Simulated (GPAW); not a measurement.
Crystal: NaFeO3.

```
CELL_PARAMETERS angstrom
3.83048 0.00000 0.00000
0.00000 3.83048 0.00000
0.00000 0.00000 3.83048
ATOMIC_POSITIONS crystal
Fe 0.50000 0.50000 0.50000
Na 0.00000 0.00000 0.00000
O 0.00000 0.50000 0.50000
O 0.50000 0.00000 0.50000
O 0.50000 0.50000 0.00000
```

The cell comes from a database or a generator and needn't be the stable form of this composition.

```yaml
Program: GPAW 26.7.0
Task: relaxation of cell and atoms
Functional: PBEsol
Dispersion: D3
Potentials_or_basis: PAW data sets generated in the run's folder for this functional
Cutoff: 800 eV
Basis: pw
k_mesh: 5 × 5 × 5
Occupations: fermi-dirac, width 0.05 eV
Spin: collinear spin, ferromagnetic start
Starting_moments: "[3.0, 0.0, 0.0, 0.0, 0.0] μB"
```

At the start: pressure -13.1 GPa; volume 11.24 Å³/atom.

Where does the relaxation end?

Over 4 steps the energy falls by 47.7 meV/atom and the volume is 10.10 Å³/atom (-10.1 %); space group Pm-3m (No. 221, to 0.05 Å); moment 3.80 μB per cell.

The path:
```tsv
step	energy change (eV)	largest force (eV/Å)	pressure (GPa)	volume (Å³)
1	0.0000	0.0000	-13.09	56.20
2	-0.0341	0.0000	-12.27	55.76
3	-0.2377	0.0000	0.84	50.21
4	-0.2387	0.0000	-0.10	50.51
```

Final structure:
```yaml
crystal:
  lattice:
    - [3.69657, 0.00000, 0.00000]
    - [0.00000, 3.69657, 0.00000]
    - [0.00000, 0.00000, 3.69657]
  atoms:
    - { symbol: Fe, position: [0.50000, 0.50000, 0.50000] }
    - { symbol: Na, position: [0.00000, 0.00000, 0.00000] }
    - { symbol: O, position: [0.00000, 0.50000, 0.50000] }
    - { symbol: O, position: [0.50000, 0.00000, 0.50000] }
    - { symbol: O, position: [0.50000, 0.50000, 0.00000] }
```

Caveat: each step starts from the last one's moments, so a moment once lost doesn't come back; the real-space grid changes only in steps as the cell moves; a cell with one magnetic atom can't hold antiferromagnetic order, which such compounds often take; pairwise dispersion overbinds metals, which lowers pressure and volume.

Cost: the PBEsol+D3 cell relaxation behind this (5 atoms in its input) took 3.5 min of wall time on one thread of Intel Xeon Platinum 8259CL (Skylake/Cascade Lake). The host was shared, so the time is rough.
